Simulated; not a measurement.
**Ti: a frozen normal mode**

Aim: for Ti, freeze in mode 16 at growing amplitude.

Program: an electronic-structure code. Level of theory: DFT r2SCAN, scalar-relativistic, plane waves, PAW. These are calculated values, not measurements.

2 further runs of the same task are left out: 2 set aside as unsound or not needed.

## Step 1: The structure to begin with

It takes space group P6/mmm (No. 191, hexagonal). The conventional cell has a = 4.568 Å, b = 4.568 Å, c = 2.825 Å, α = 90.00°, β = 90.00°, γ = 120.00°. Around Ti (site symmetry 6/mmm) lie 14 Ti at 2.82 to 2.99 Å. Around Ti (site symmetry -6m2) lie 11 Ti at 2.64 to 2.99 Å.

As a file:

```xyz
6
Lattice="0.0000 0.0000 2.8246 4.5680 0.0000 0.0000 0.0000 7.9120 0.0000" Properties=species:S:1:pos:R:3 pbc="T T T"
Ti    2.2840    3.9560    0.0000
Ti    0.0000    0.0000    0.0000
Ti    0.0000    2.6373    1.4123
Ti    2.2840    6.5934    1.4123
Ti    2.2840    1.3187    1.4123
Ti    0.0000    5.2747    1.4123
```

It goes back to an entry of the Materials Project, which need not be the stable form.

It is built from the cell relaxed beforehand with the same method (17.01 Å³/atom).

## Step 2: The reference cell

The cell is repeated 2 times, 6 atoms in all. The reference gives a free energy of -15026.3444 eV, pressure -0.01 GPa, largest force 0.000 eV/Å and gap on the mesh none (metal). It was computed beforehand with the settings of the runs below.

## Step 3: Setting up a frozen normal mode

Mode 16 of the phonon run on this cell, counted from the lowest, is frozen in: each atom moves by x times its row below, so x is the largest displacement.

```
atom     ux      uy     uz
 Ti1  0.000   1.000  0.000
 Ti2  0.000  -1.000  0.000
 Ti3  0.000   0.615  0.000
 Ti4  0.000  -0.615  0.000
 Ti5  0.000  -0.615  0.000
 Ti6  0.000   0.615  0.000
```

## Step 4: x = -0.300 Å

The input, input.yaml:

```yaml
crystal:
  lattice:
    - [0.0, 0.0, 2.8245629368]
    - [4.5680217062, 0.0, 0.0]
    - [0.0, 7.9120456853, 0.0]
  atoms:
    - { symbol: Ti, position: [0.0, 0.5, 0.462083131] }
    - { symbol: Ti, position: [0.0, 0.0, 0.037916869] }
    - { symbol: Ti, position: [0.5, 0.0, 0.3100233681] }
    - { symbol: Ti, position: [0.5, 0.5, 0.8566432985] }
    - { symbol: Ti, position: [0.5, 0.5, 0.1899766319] }
    - { symbol: Ti, position: [0.5, 0.0, 0.6433567015] }
basis:
  ecutwfc: 500
kpoints:
  mp_grid: { grid: [16, 10, 6] }
hamiltonian:
  xc: r2scan
scf:
  occupations: { method: gaussian, width: 0.15 }
output:
  forces: true
  stress: true
  eigenvalues: true
```

On the command line:

```
> dft run input.yaml --threads 2 --pin off --max-ram 5120MiB --backend cpu --events-out ev --progress --plain --runs-dir out
```

Standard output, shortened:

```text
Warning: RAYON_NUM_THREADS=2 ignored (pool sized by the plan → 2); use --threads N
[...]
Pseudopotentials: kind: paw
Pseudopotential: Ti, paw, valence charge 12, recommended cutoff 500 eV (meta_gga), Ti.paw
Functional definition: r2SCAN
[...]
Crystal: 6 atoms, lattice volume = 102.086 Å³
Basis set: ecut = 500 eV, 2599 PW (Γ), exchange–correlation on 96×144×240 points (64 copies of the dense FFT grid, shifted against one another)
Bands: 44, of which v1, the nominal top of the filled ones, is band 36 counted from 1 (35 counted from 0)
Symmetry: 8 space group operations
Space group: Pmma (ITA 51), of the structure as read, at distance tolerance 4.7e-5 Å
k-points: 216 of 960
[...]
SCF iter   1: F=—  HF=-15024.804493 eV  |F-HF|=—  |Δ(HF+E_count)|=         —  Δρ=1.85e-2  dr2=5.07e-1  dr2_τ=6.60e-2  ethr=1.77e-3  ⟨swp⟩=6.8  Hψ=38946  notcnv=0
[...]
SCF iter  10: F=-15024.963519 eV  HF=-15024.963519 eV  |F-HF|=1.81e-8  |Δ(HF+E_count)|=   2.34e-8  Δρ=3.81e-6  dr2=2.76e-8  dr2_τ=4.79e-10  ethr=1.39e-10  ⟨swp⟩=7.0  Hψ=33680  notcnv=0
[...]
SCF converged after 10 iterations
Free energy (F): -15024.963519 eV
[...]
E sigma→0 (E₀):  -15024.934888 eV
Entropy (-TS):   -0.057263 eV (-9.544 meV/atom)
Fermi energy:    13.582696 eV
[...]
--- Forces (eV/Å), atoms counted from 1 ---
  atom   1  Ti     0.00000000     2.71825110     0.00000000
  atom   2  Ti     0.00000000    -2.71825110    -0.00000000
  atom   3  Ti     0.00000000     2.68979389     0.00000000
  atom   4  Ti     0.00000000    -0.82263452    -0.00000000
  atom   5  Ti     0.00000000    -2.68979389    -0.00000000
  atom   6  Ti     0.00000000     0.82263452     0.00000000
[...]
--- Stress (GPa, compression-positive) ---
        3.345493      -0.000000      -0.000000
       -0.000000       8.081502       0.000000
       -0.000000       0.000000       2.881352
  P = ⅓ Tr σ = 4.7694 GPa (47.694 kbar)
--- Band table (eV; the first three rows and the last of 216) ---
[...]
```

It took 40 s on 2 threads of Oxide Virtual Turin-like (Zen 5), shared host; peak memory 1.2 GiB.

## Step 5: x = 0.225 Å

The input, input.yaml:

```yaml
crystal:
  lattice:
    - [0.0, 0.0, 2.8245629368]
    - [4.5680217062, 0.0, 0.0]
    - [0.0, 7.9120456853, 0.0]
  atoms:
    - { symbol: Ti, position: [0.0, 0.5, 0.5284376518] }
    - { symbol: Ti, position: [0.0, 0.0, -0.0284376518] }
    - { symbol: Ti, position: [0.5, 0.0, 0.3508158072] }
    - { symbol: Ti, position: [0.5, 0.5, 0.8158508594] }
    - { symbol: Ti, position: [0.5, 0.5, 0.1491841928] }
    - { symbol: Ti, position: [0.5, 0.0, 0.6841491406] }
basis:
  ecutwfc: 500
kpoints:
  mp_grid: { grid: [16, 10, 6] }
hamiltonian:
  xc: r2scan
scf:
  occupations: { method: gaussian, width: 0.15 }
output:
  forces: true
  stress: true
  eigenvalues: true
```

On the command line:

```
> dft run input.yaml --threads 2 --pin off --max-ram 5120MiB --backend cpu --events-out ev --progress --plain --runs-dir out
```

Standard output, shortened:

```text
[...]
SCF converged after 10 iterations
Free energy (F): -15025.588143 eV
[...]
E sigma→0 (E₀):  -15025.560461 eV
Entropy (-TS):   -0.055364 eV (-9.227 meV/atom)
Fermi energy:    13.597227 eV
[...]
--- Forces (eV/Å), atoms counted from 1 ---
  atom   1  Ti     0.00000000    -1.95246556    -0.00000000
  atom   2  Ti     0.00000000     1.95246556     0.00000000
  atom   3  Ti     0.00000000    -0.69172678    -0.00000000
  atom   4  Ti     0.00000000     1.78077792     0.00000000
  atom   5  Ti     0.00000000     0.69172678     0.00000000
  atom   6  Ti     0.00000000    -1.78077792    -0.00000000
[...]
--- Stress (GPa, compression-positive) ---
        1.729568      -0.000000      -0.000000
       -0.000000       4.861935       0.000000
       -0.000000       0.000000       1.514104
  P = ⅓ Tr σ = 2.7019 GPa (27.019 kbar)
--- Band table (eV; the first three rows and the last of 216) ---
[...]
```

Run time: 32 s. Hardware: 2 threads of Oxide Virtual Turin-like (Zen 5), shared host; peak memory 1.2 GiB.

## Step 6: At x = -0.150 Å

The input, input.yaml:

```yaml
crystal:
  lattice:
    - [0.0, 0.0, 2.8245629368]
    - [4.5680217062, 0.0, 0.0]
    - [0.0, 7.9120456853, 0.0]
  atoms:
    - { symbol: Ti, position: [0.0, 0.5, 0.4810415655] }
    - { symbol: Ti, position: [0.0, 0.0, 0.0189584345] }
    - { symbol: Ti, position: [0.5, 0.0, 0.3216783507] }
    - { symbol: Ti, position: [0.5, 0.5, 0.8449883159] }
    - { symbol: Ti, position: [0.5, 0.5, 0.1783216493] }
    - { symbol: Ti, position: [0.5, 0.0, 0.6550116841] }
basis:
  ecutwfc: 500
kpoints:
  mp_grid: { grid: [16, 10, 6] }
hamiltonian:
  xc: r2scan
scf:
  occupations: { method: gaussian, width: 0.15 }
output:
  forces: true
  stress: true
  eigenvalues: true
```

On the command line:

```
> dft run input.yaml --threads 2 --pin off --max-ram 5120MiB --backend cpu --events-out ev --progress --plain --runs-dir out
```

Standard output, shortened:

```text
Warning: RAYON_NUM_THREADS=2 ignored (pool sized by the plan → 2); use --threads N
[...]
[... 3 set-up lines as earlier in the session ...]
[...]
Crystal: 6 atoms, lattice volume = 102.086 Å³
Basis set: ecut = 500 eV, 2599 PW (Γ), exchange–correlation on 96×144×240 points (64 copies of the dense FFT grid, shifted against one another)
Bands: 44, of which v1, the nominal top of the filled ones, is band 36 counted from 1 (35 counted from 0)
[... 2 set-up lines as earlier in the session ...]
k-points: 216 of 960
[...]
SCF iter   1: F=—  HF=-15025.880538 eV  |F-HF|=—  |Δ(HF+E_count)|=         —  Δρ=1.83e-2  dr2=3.48e-1  dr2_τ=5.68e-2  ethr=1.77e-3  ⟨swp⟩=6.3  Hψ=37778  notcnv=0
[...]
SCF iter   9: F=-15026.013084 eV  HF=-15026.013084 eV  |F-HF|=1.30e-8  |Δ(HF+E_count)|=   3.39e-7  Δρ=7.33e-6  dr2=7.43e-8  dr2_τ=2.03e-9  ethr=1.39e-10  ⟨swp⟩=5.6  Hψ=33428  notcnv=0
[...]
SCF converged after 9 iterations
Free energy (F): -15026.013084 eV
[...]
E sigma→0 (E₀):  -15025.985303 eV
Entropy (-TS):   -0.055562 eV (-9.260 meV/atom)
Fermi energy:    13.606388 eV
[...]
--- Forces (eV/Å), atoms counted from 1 ---
  atom   1  Ti     0.00000000     1.26341817     0.00000000
  atom   2  Ti     0.00000000    -1.26341817    -0.00000000
  atom   3  Ti     0.00000000     1.03262617     0.00000000
  atom   4  Ti     0.00000000    -0.52513848    -0.00000000
  atom   5  Ti     0.00000000    -1.03262617    -0.00000000
  atom   6  Ti     0.00000000     0.52513848     0.00000000
[...]
--- Stress (GPa, compression-positive) ---
        0.670851      -0.000000      -0.000000
       -0.000000       2.295681       0.000000
       -0.000000       0.000000       0.630767
  P = ⅓ Tr σ = 1.1991 GPa (11.991 kbar)
--- Band table (eV; the first three rows and the last of 216) ---
[...]
```

It took 34 s on 2 threads of Oxide Virtual Turin-like (Zen 5), shared host; peak memory 1.2 GiB.

## Step 7: Point x = 0.075 Å

The input, input.yaml:

```yaml
crystal:
  lattice:
    - [0.0, 0.0, 2.8245629368]
    - [4.5680217062, 0.0, 0.0]
    - [0.0, 7.9120456853, 0.0]
  atoms:
    - { symbol: Ti, position: [0.0, 0.5, 0.5094792173] }
    - { symbol: Ti, position: [0.0, 0.0, -0.0094792173] }
    - { symbol: Ti, position: [0.5, 0.0, 0.3391608246] }
    - { symbol: Ti, position: [0.5, 0.5, 0.827505842] }
    - { symbol: Ti, position: [0.5, 0.5, 0.1608391754] }
    - { symbol: Ti, position: [0.5, 0.0, 0.672494158] }
basis:
  ecutwfc: 500
kpoints:
  mp_grid: { grid: [16, 10, 6] }
hamiltonian:
  xc: r2scan
scf:
  occupations: { method: gaussian, width: 0.15 }
output:
  forces: true
  stress: true
  eigenvalues: true
```

On the command line:

```
> dft run input.yaml --threads 2 --pin off --max-ram 5120MiB --backend cpu --events-out ev --progress --plain --runs-dir out
```

Standard output, shortened:

```text
[...]
SCF converged after 10 iterations
Free energy (F): -15026.261464 eV
[...]
E sigma→0 (E₀):  -15026.234161 eV
Entropy (-TS):   -0.054605 eV (-9.101 meV/atom)
Fermi energy:    13.615710 eV
[...]
--- Forces (eV/Å), atoms counted from 1 ---
  atom   1  Ti     0.00000000    -0.62907016    -0.00000000
  atom   2  Ti     0.00000000     0.62907016     0.00000000
  atom   3  Ti     0.00000000    -0.31916922    -0.00000000
  atom   4  Ti     0.00000000     0.45115177     0.00000000
  atom   5  Ti     0.00000000     0.31916922     0.00000000
  atom   6  Ti     0.00000000    -0.45115177    -0.00000000
[...]
--- Stress (GPa, compression-positive) ---
        0.124487      -0.000000      -0.000000
       -0.000000       0.570987       0.000000
       -0.000000       0.000000       0.187172
  P = ⅓ Tr σ = 0.2942 GPa (2.942 kbar)
--- Band table (eV; the first three rows and the last of 216) ---
[...]
```

It took 30 s on 2 threads of Oxide Virtual Turin-like (Zen 5), shared host; peak memory 1.2 GiB.

## Step 8: At x = 0.263 Å

The input, input.yaml:

```yaml
crystal:
  lattice:
    - [0.0, 0.0, 2.8245629368]
    - [4.5680217062, 0.0, 0.0]
    - [0.0, 7.9120456853, 0.0]
  atoms:
    - { symbol: Ti, position: [0.0, 0.5, 0.5331772604] }
    - { symbol: Ti, position: [0.0, 0.0, -0.0331772604] }
    - { symbol: Ti, position: [0.5, 0.0, 0.3537295528] }
    - { symbol: Ti, position: [0.5, 0.5, 0.8129371138] }
    - { symbol: Ti, position: [0.5, 0.5, 0.1462704472] }
    - { symbol: Ti, position: [0.5, 0.0, 0.6870628862] }
basis:
  ecutwfc: 500
kpoints:
  mp_grid: { grid: [16, 10, 6] }
hamiltonian:
  xc: r2scan
scf:
  occupations: { method: gaussian, width: 0.15 }
output:
  forces: true
  stress: true
  eigenvalues: true
```

On the command line:

```
> dft run input.yaml --threads 2 --pin off --max-ram 5120MiB --backend cpu --events-out ev --progress --plain --runs-dir out
```

Standard output, shortened:

```text
Warning: RAYON_NUM_THREADS=2 ignored (pool sized by the plan → 2); use --threads N
[...]
[... 3 set-up lines as earlier in the session ...]
[...]
Crystal: 6 atoms, lattice volume = 102.086 Å³
Basis set: ecut = 500 eV, 2599 PW (Γ), exchange–correlation on 96×144×240 points (64 copies of the dense FFT grid, shifted against one another)
Bands: 44, of which v1, the nominal top of the filled ones, is band 36 counted from 1 (35 counted from 0)
[... 2 set-up lines as earlier in the session ...]
k-points: 216 of 960
[...]
SCF iter   1: F=—  HF=-15025.149713 eV  |F-HF|=—  |Δ(HF+E_count)|=         —  Δρ=1.82e-2  dr2=4.32e-1  dr2_τ=6.29e-2  ethr=1.77e-3  ⟨swp⟩=6.7  Hψ=38836  notcnv=0
[...]
SCF iter  10: F=-15025.302199 eV  HF=-15025.302199 eV  |F-HF|=1.19e-8  |Δ(HF+E_count)|=   1.77e-8  Δρ=3.07e-6  dr2=1.80e-8  dr2_τ=3.06e-10  ethr=1.39e-10  ⟨swp⟩=6.8  Hψ=32521  notcnv=0
[...]
SCF converged after 10 iterations
Free energy (F): -15025.302199 eV
[...]
E sigma→0 (E₀):  -15025.274097 eV
Entropy (-TS):   -0.056203 eV (-9.367 meV/atom)
Fermi energy:    13.591114 eV
[...]
--- Forces (eV/Å), atoms counted from 1 ---
  atom   1  Ti     0.00000000    -2.32554859    -0.00000000
  atom   2  Ti     0.00000000     2.32554859     0.00000000
  atom   3  Ti     0.00000000    -0.76351742    -0.00000000
  atom   4  Ti     0.00000000     2.21795025     0.00000000
  atom   5  Ti     0.00000000     0.76351742     0.00000000
  atom   6  Ti     0.00000000    -2.21795025    -0.00000000
[...]
--- Stress (GPa, compression-positive) ---
        2.466878      -0.000000      -0.000000
       -0.000000       6.406849       0.000000
       -0.000000       0.000000       2.137482
  P = ⅓ Tr σ = 3.6704 GPa (36.704 kbar)
--- Band table (eV; the first three rows and the last of 216) ---
[...]
```

It took 30 s on 2 threads of Oxide Virtual Turin-like (Zen 5), shared host; peak memory 1.2 GiB.

(Part 1 of 2 ends here.)
